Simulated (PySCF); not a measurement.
# PdH radical: EPR parameters

Aim: compute the EPR parameters of PdH radical (`[PdH]`).

Computed with PySCF 2.14.0 and routines of our own; the level stands in each step. Atoms count from 0.

**Measured values to compare with.**

Aldegunde, Hutson, Hyperfine structure of 2Sigma molecules containing alkaline-earth atoms, arXiv:1711.09467 reports: a(iso) of 105Pd -823 MHz.

How close the calculation comes is told below.

## Step 1: The system as given

2 atoms, charge 0, multiplicity 2; geometry from: GFN2-xTB.

## Step 2: Geometry optimisation at PBE0-D3(BJ)/def2-SVP

What the job is given:

```
{"job": {"xc": "PBE0", "basis": "def2-SVP", "d3": "d3bj", "grid": 1, "maxiter": 30, "shake": 0.01, "kind": "geom"}, "charge": 0, "multiplicity": 2}
Pd     0.782330    -0.028560     0.001480
H     -0.764840    -0.000250    -0.013600
```

Command:

```bash
OMP_NUM_THREADS=1 python heavy_run.py task.json out
```

One launch serves the whole session: the jobs run in the order shown.

The program printed:

```text
step   0  E = -128.41691482  max force = 0.003670
step   1  E = -128.41485077  max force = 0.027220
step   2  E = -128.41661656  max force = 0.010159
step   3  E = -128.41695076  max force = 0.001709
step   4  E = -128.41696137  max force = 0.000137
optimisation converged
```

Wall time 3.2 s (1 thread of Arm Neoverse V2, shared host); peak memory 0.25 GiB.

Relaxation path: (the energy doesn't fall at every step)

| step | energy from step 0 (eV) | largest force component (eV/Å) |
| --- | --- | --- |
| 0 | 0.0000 | 0.1887 |
| 1 | 0.0562 | 1.3997 |
| 2 | 0.0081 | 0.5224 |
| 3 | -0.0010 | 0.0879 |
| 4 | -0.0013 | 0.0070 |

The bond:

| bond | before (Å) | after (Å) | change (Å) |
| --- | --- | --- | --- |
| Pd0–H1 | 1.548 | 1.534 | -0.013 |

The final coordinates are the input of the step that follows.

| at the end point | value |
| --- | --- |
| point group (found at 0.08 Å tolerance) | Cinfv |
| rotational constants (GHz, main isotopes) | 215.1, 215.1 |
| dipole moment (D) | 2.11 |
| ⟨S²⟩ | 0.751 |

## Step 3: EPR parameters: PBE0/pcH-1 Pd:dyall-v2z, spin–orbit

What the job is given:

```
{"job": {"kind": "hepr", "xc": "PBE0", "basis": {"default": "pcH-1", "Pd": "dyall-v2z"}, "rel": "so"}, "charge": 0, "multiplicity": 2}
Pd    -0.698984    -0.302044     0.063383
H      0.716464     0.273205    -0.075508
```

Level: PBE0/pcH-1 Pd:dyall-v2z EPR parameters from three collinear SCF solutions, X2C with spin-orbit coupling, screened-nuclear two-electron part, Gaussian nuclei, gas phase.

The program printed:

```text
spin-free SCF
coarse grid: 10648 points
cycle   1  E = -5045.3709388564  dE = -4.779e-03  |g| = 8.925e-01  |ddm| = 7.777e-01
cycle   2  E = -5044.8691255111  dE =  5.018e-01  |g| = 1.813e+00  |ddm| = 1.287e+00
cycle   3  E = -5045.5742847076  dE = -7.052e-01  |g| = 1.553e-01  |ddm| = 7.675e-01
cycle   4  E = -5045.5827460675  dE = -8.461e-03  |g| = 5.270e-02  |ddm| = 1.228e-01
cycle   5  E = -5045.5834924915  dE = -7.464e-04  |g| = 1.444e-02  |ddm| = 2.898e-02
cycle   6  E = -5045.5835782000  dE = -8.571e-05  |g| = 5.073e-03  |ddm| = 1.001e-02
cycle   7  E = -5045.5836040563  dE = -2.586e-05  |g| = 1.356e-03  |ddm| = 8.265e-03
cycle   8  E = -5045.5836104133  dE = -6.357e-06  |g| = 4.398e-04  |ddm| = 5.104e-03
final grid: 19776 points
cycle   9  E = -5045.5841014269  dE = -2.184e-06  |g| = 2.195e-03  |ddm| = 1.019e-03
cycle  10  E = -5045.5841013171  dE =  1.098e-07  |g| = 1.211e-03  |ddm| = 7.935e-04
cycle  11  E = -5045.5841012030  dE =  1.141e-07  |g| = 1.434e-03  |ddm| = 1.090e-03
cycle  12  E = -5045.5841016489  dE = -4.459e-07  |g| = 8.018e-05  |ddm| = 5.738e-04
cycle  13  E = -5045.5841016591  dE = -1.017e-08  |g| = 4.648e-05  |ddm| = 1.547e-04
cycle  14  E = -5045.5841016651  dE = -6.021e-09  |g| = 4.630e-06  |ddm| = 2.097e-04
converged SCF energy = -5045.5841016651
two-component SCF, magnetisation along principal axis 1
cycle   1  E = -5045.2003403406  dE = -5.045e+03  |FDS-SDF| = 6.866e+01
cycle   2  E = -5046.0625232790  dE = -8.622e-01  |FDS-SDF| = 2.446e-01
cycle   3  E = -5046.0629932908  dE = -4.700e-04  |FDS-SDF| = 1.007e-02
cycle   4  E = -5046.0630878486  dE = -9.456e-05  |FDS-SDF| = 7.427e-03
cycle   5  E = -5046.0631236105  dE = -3.576e-05  |FDS-SDF| = 5.321e-03
cycle   6  E = -5046.0631714257  dE = -4.782e-05  |FDS-SDF| = 3.454e-03
cycle   7  E = -5046.0632146322  dE = -4.321e-05  |FDS-SDF| = 1.352e-03
cycle   8  E = -5046.0632184353  dE = -3.803e-06  |FDS-SDF| = 3.491e-04
cycle   9  E = -5046.0632185467  dE = -1.114e-07  |FDS-SDF| = 1.364e-04
cycle  10  E = -5046.0632185702  dE = -2.356e-08  |FDS-SDF| = 2.810e-05
converged, E = -5046.0632185702
two-component SCF, magnetisation along principal axis 2
cycle   1  E = -5045.2003403405  dE = -5.045e+03  |FDS-SDF| = 6.866e+01
cycle   2  E = -5046.0625279158  dE = -8.622e-01  |FDS-SDF| = 2.446e-01
cycle   3  E = -5046.0630025571  dE = -4.746e-04  |FDS-SDF| = 1.011e-02
cycle   4  E = -5046.0631010685  dE = -9.851e-05  |FDS-SDF| = 7.469e-03
cycle   5  E = -5046.0631387508  dE = -3.768e-05  |FDS-SDF| = 5.383e-03
cycle   6  E = -5046.0631897126  dE = -5.096e-05  |FDS-SDF| = 3.510e-03
cycle   7  E = -5046.0632368094  dE = -4.710e-05  |FDS-SDF| = 1.406e-03
cycle   8  E = -5046.0632410099  dE = -4.201e-06  |FDS-SDF| = 3.617e-04
cycle   9  E = -5046.0632411406  dE = -1.308e-07  |FDS-SDF| = 1.481e-04
cycle  10  E = -5046.0632411753  dE = -3.465e-08  |FDS-SDF| = 5.181e-05
cycle  11  E = -5046.0632411822  dE = -6.958e-09  |FDS-SDF| = 3.103e-05
converged, E = -5046.0632411822
two-component SCF, magnetisation along principal axis 3
cycle   1  E = -5045.2003403405  dE = -5.045e+03  |FDS-SDF| = 6.866e+01
cycle   2  E = -5046.0625279159  dE = -8.622e-01  |FDS-SDF| = 2.446e-01
cycle   3  E = -5046.0630025576  dE = -4.746e-04  |FDS-SDF| = 1.011e-02
cycle   4  E = -5046.0631010695  dE = -9.851e-05  |FDS-SDF| = 7.469e-03
cycle   5  E = -5046.0631387521  dE = -3.768e-05  |FDS-SDF| = 5.383e-03
cycle   6  E = -5046.0631897144  dE = -5.096e-05  |FDS-SDF| = 3.510e-03
cycle   7  E = -5046.0632368118  dE = -4.710e-05  |FDS-SDF| = 1.406e-03
cycle   8  E = -5046.0632410124  dE = -4.201e-06  |FDS-SDF| = 3.617e-04
cycle   9  E = -5046.0632411432  dE = -1.308e-07  |FDS-SDF| = 1.481e-04
cycle  10  E = -5046.0632411778  dE = -3.462e-08  |FDS-SDF| = 5.181e-05
cycle  11  E = -5046.0632411848  dE = -7.005e-09  |FDS-SDF| = 3.103e-05
converged, E = -5046.0632411848

g tensor 1.98415 2.29024 2.29024   isotropic 2.18821

Hyperfine (MHz)
atom isotope      a_iso        A1        A2        A3
  0  105Pd     -795.76    -829.22    -779.03    -779.03
  1     1H       86.56      78.26      78.26     103.17

Field gradients (au) and densities at the nuclei (bohr^-3)
atom        Vxx        Vyy        Vzz        centre      nuclear mean
  0 Pd    -1.1685    -1.1686     2.3371     130886.009     128149.394
  1 H     -0.0783    -0.0783     0.1565          0.389          0.389
without picture change
  0 Pd                           2.3105                    266349.789
```

Run time: 24 s. Hardware: 1 thread of Arm Neoverse V2, shared host; peak memory 0.53 GiB.

From this job:

| quantity | value |
| --- | --- |
| g(iso) | 2.1882 |

Mulliken spin populations:

| atom | value (e) |
| --- | --- |
| Pd0 | 0.85 |
| H1 | 0.15 |

## Step 4: EPR parameters: PBE0/pcH-1 Pd:dyall-v2z, spin-free

What the job is given:

```
{"job": {"kind": "hepr", "xc": "PBE0", "basis": {"default": "pcH-1", "Pd": "dyall-v2z"}, "rel": "sf"}, "charge": 0, "multiplicity": 2}
Pd    -0.698984    -0.302044     0.063383
H      0.716464     0.273205    -0.075508
```

Level: PBE0/pcH-1 Pd:dyall-v2z EPR parameters from three collinear SCF solutions, X2C without spin-orbit coupling, Gaussian nuclei, gas phase.

The program printed:

```text
spin-free SCF
coarse grid: 10648 points
cycle   1  E = -5045.3709388564  dE = -4.779e-03  |g| = 8.925e-01  |ddm| = 7.777e-01
cycle   2  E = -5044.8691255111  dE =  5.018e-01  |g| = 1.813e+00  |ddm| = 1.287e+00
cycle   3  E = -5045.5742847076  dE = -7.052e-01  |g| = 1.553e-01  |ddm| = 7.675e-01
cycle   4  E = -5045.5827460675  dE = -8.461e-03  |g| = 5.270e-02  |ddm| = 1.228e-01
cycle   5  E = -5045.5834924915  dE = -7.464e-04  |g| = 1.444e-02  |ddm| = 2.898e-02
cycle   6  E = -5045.5835782000  dE = -8.571e-05  |g| = 5.073e-03  |ddm| = 1.001e-02
cycle   7  E = -5045.5836040563  dE = -2.586e-05  |g| = 1.356e-03  |ddm| = 8.265e-03
cycle   8  E = -5045.5836104133  dE = -6.357e-06  |g| = 4.398e-04  |ddm| = 5.104e-03
final grid: 19776 points
cycle   9  E = -5045.5841014269  dE = -2.184e-06  |g| = 2.195e-03  |ddm| = 1.019e-03
cycle  10  E = -5045.5841013171  dE =  1.098e-07  |g| = 1.211e-03  |ddm| = 7.935e-04
cycle  11  E = -5045.5841012030  dE =  1.141e-07  |g| = 1.434e-03  |ddm| = 1.090e-03
cycle  12  E = -5045.5841016489  dE = -4.459e-07  |g| = 8.018e-05  |ddm| = 5.738e-04
cycle  13  E = -5045.5841016591  dE = -1.017e-08  |g| = 4.648e-05  |ddm| = 1.547e-04
cycle  14  E = -5045.5841016651  dE = -6.021e-09  |g| = 4.630e-06  |ddm| = 2.097e-04
converged SCF energy = -5045.5841016651
two-component SCF, magnetisation along principal axis 1
cycle   1  E = -5045.5841016651  dE = -5.046e+03  |FDS-SDF| = 6.548e-06
cycle   2  E = -5045.5841016651  dE = -2.910e-11  |FDS-SDF| = 1.197e-05
converged, E = -5045.5841016651
two-component SCF, magnetisation along principal axis 2
cycle   1  E = -5045.5841016651  dE = -5.046e+03  |FDS-SDF| = 6.548e-06
cycle   2  E = -5045.5841016652  dE = -4.547e-12  |FDS-SDF| = 1.197e-05
converged, E = -5045.5841016652
two-component SCF, magnetisation along principal axis 3
cycle   1  E = -5045.5841016651  dE = -5.046e+03  |FDS-SDF| = 6.548e-06
cycle   2  E = -5045.5841016652  dE = -2.456e-11  |FDS-SDF| = 1.197e-05
converged, E = -5045.5841016652

g tensor 2.00234 2.00245 2.00245   isotropic 2.00241

Hyperfine (MHz)
atom isotope      a_iso        A1        A2        A3
  0  105Pd     -762.89    -838.21    -725.23    -725.23
  1     1H       96.57      90.66      90.66     108.38

Field gradients (au) and densities at the nuclei (bohr^-3)
atom        Vxx        Vyy        Vzz        centre      nuclear mean
  0 Pd    -1.1670    -1.1671     2.3340     130842.967     128106.299
  1 H     -0.0780    -0.0780     0.1560          0.389          0.389
without picture change
  0 Pd                           2.3232                    266355.637
```

Run time: 8.9 s. Hardware: 1 thread of Arm Neoverse V2, shared host; peak memory 0.53 GiB.

From this job:

| quantity | value |
| --- | --- |
| g(iso) | 2.0024 |

## Step 5: EPR parameters: PBE0/pcH-1 Pd:dyall-v2z, non-relativistic

What the job is given:

```
{"job": {"kind": "hepr", "xc": "PBE0", "basis": {"default": "pcH-1", "Pd": "dyall-v2z"}, "rel": "nr"}, "charge": 0, "multiplicity": 2}
Pd    -0.698984    -0.302044     0.063383
H      0.716464     0.273205    -0.075508
```

Method: PBE0/pcH-1 Pd:dyall-v2z EPR parameters from three collinear SCF solutions, non-relativistic, Gaussian nuclei, gas phase.

The program printed:

```text
non-relativistic SCF
coarse grid: 10648 points
cycle   1  E = -4939.9235174689  dE = -1.047e+02  |g| = 4.126e+00  |ddm| = 1.184e+00
cycle   2  E = -4939.1110166449  dE =  8.125e-01  |g| = 2.992e+00  |ddm| = 1.618e+00
cycle   3  E = -4939.5210069517  dE = -4.100e-01  |g| = 2.007e+00  |ddm| = 1.783e+00
cycle   4  E = -4940.3694471936  dE = -8.484e-01  |g| = 4.248e-01  |ddm| = 1.041e+00
cycle   5  E = -4940.4248489717  dE = -5.540e-02  |g| = 1.187e-01  |ddm| = 3.110e-01
cycle   6  E = -4940.4290575533  dE = -4.209e-03  |g| = 1.649e-02  |ddm| = 5.538e-02
cycle   7  E = -4940.4291945599  dE = -1.370e-04  |g| = 8.301e-03  |ddm| = 1.621e-02
cycle   8  E = -4940.4292421433  dE = -4.758e-05  |g| = 2.012e-03  |ddm| = 6.997e-03
cycle   9  E = -4940.4292573414  dE = -1.520e-05  |g| = 7.184e-04  |ddm| = 6.774e-03
cycle  10  E = -4940.4292585719  dE = -1.231e-06  |g| = 5.259e-04  |ddm| = 2.253e-03
final grid: 19776 points
cycle  11  E = -4940.4293801659  dE =  9.840e-08  |g| = 1.090e-03  |ddm| = 1.068e-03
cycle  12  E = -4940.4293792458  dE =  9.200e-07  |g| = 2.384e-03  |ddm| = 1.356e-03
cycle  13  E = -4940.4293804846  dE = -1.239e-06  |g| = 9.490e-05  |ddm| = 9.105e-04
cycle  14  E = -4940.4293804935  dE = -8.951e-09  |g| = 4.332e-05  |ddm| = 1.619e-04
converged SCF energy = -4940.4293804935
two-component SCF, magnetisation along principal axis 1
cycle   1  E = -4940.4293804935  dE = -4.940e+03  |FDS-SDF| = 6.127e-05
cycle   2  E = -4940.4293804961  dE = -2.643e-09  |FDS-SDF| = 5.012e-05
converged, E = -4940.4293804961
two-component SCF, magnetisation along principal axis 2
cycle   1  E = -4940.4293804935  dE = -4.940e+03  |FDS-SDF| = 6.127e-05
cycle   2  E = -4940.4293804962  dE = -2.690e-09  |FDS-SDF| = 5.013e-05
converged, E = -4940.4293804962
two-component SCF, magnetisation along principal axis 3
cycle   1  E = -4940.4293804935  dE = -4.940e+03  |FDS-SDF| = 6.127e-05
cycle   2  E = -4940.4293804962  dE = -2.641e-09  |FDS-SDF| = 5.013e-05
converged, E = -4940.4293804962

Hyperfine (MHz)
atom isotope      a_iso        A1        A2        A3
  0  105Pd     -533.63    -606.49    -497.20    -497.20
  1     1H      219.58     216.85     216.85     225.03

Field gradients (au) and densities at the nuclei (bohr^-3)
atom        Vxx        Vyy        Vzz        centre      nuclear mean
  0 Pd    -0.9773    -0.9773     1.9547      67696.559      67500.349
  1 H     -0.0746    -0.0746     0.1491          0.387          0.387
```

It took 6.2 s on 1 thread of Arm Neoverse V2, shared host; peak memory 0.5 GiB.

## Step 6: Results

| quantity | value |
| --- | --- |
| point group | Cinfv |
| rotational constants (main isotopes) | 215.08, 215.08 GHz |
| g(iso) (step 3, PBE0/pcH-1 Pd:dyall-v2z, spin–orbit) | 2.1882 |
| a(iso) (step 3, PBE0/pcH-1 Pd:dyall-v2z, spin–orbit) | 105Pd Pd0 -795.8, 1H H1 86.6 MHz |
| g(iso) (step 4, PBE0/pcH-1 Pd:dyall-v2z, spin-free) | 2.0024 |
| a(iso) (step 4, PBE0/pcH-1 Pd:dyall-v2z, spin-free) | 105Pd Pd0 -762.9, 1H H1 96.6 MHz |
| a(iso) (step 5, PBE0/pcH-1 Pd:dyall-v2z, non-relativistic) | 105Pd Pd0 -533.6, 1H H1 219.6 MHz |

What this shows: With PBE0/def2-SVP, its start was all but relaxed already: 4 steps gained 1.3 meV. Without spin-orbit coupling g stays near the free electron's, so those rows hold no g shift.

Measured a(iso) of 105Pd: -823 MHz (Ar matrix; Aldegunde, Hutson, Hyperfine structure of 2Sigma molecules containing alkaline-earth atoms, arXiv:1711.09467); step 3, PBE0/pcH-1 Pd:dyall-v2z, spin–orbit gives -796 MHz.

Measured a(iso) of 105Pd: -857 MHz (Ne matrix; Aldegunde, Hutson, Hyperfine structure of 2Sigma molecules containing alkaline-earth atoms, arXiv:1711.09467); step 3, PBE0/pcH-1 Pd:dyall-v2z, spin–orbit gives -796 MHz.

Measured a(iso) of 105Pd: -823 MHz (Ar matrix; Aldegunde, Hutson, Hyperfine structure of 2Sigma molecules containing alkaline-earth atoms, arXiv:1711.09467); step 4, PBE0/pcH-1 Pd:dyall-v2z, spin-free gives -763 MHz.

Measured a(iso) of 105Pd: -857 MHz (Ne matrix; Aldegunde, Hutson, Hyperfine structure of 2Sigma molecules containing alkaline-earth atoms, arXiv:1711.09467); step 4, PBE0/pcH-1 Pd:dyall-v2z, spin-free gives -763 MHz.

Measured a(iso) of 105Pd: -823 MHz (Ar matrix; Aldegunde, Hutson, Hyperfine structure of 2Sigma molecules containing alkaline-earth atoms, arXiv:1711.09467); step 5, PBE0/pcH-1 Pd:dyall-v2z, non-relativistic gives -534 MHz.

Measured a(iso) of 105Pd: -857 MHz (Ne matrix; Aldegunde, Hutson, Hyperfine structure of 2Sigma molecules containing alkaline-earth atoms, arXiv:1711.09467); step 5, PBE0/pcH-1 Pd:dyall-v2z, non-relativistic gives -534 MHz.
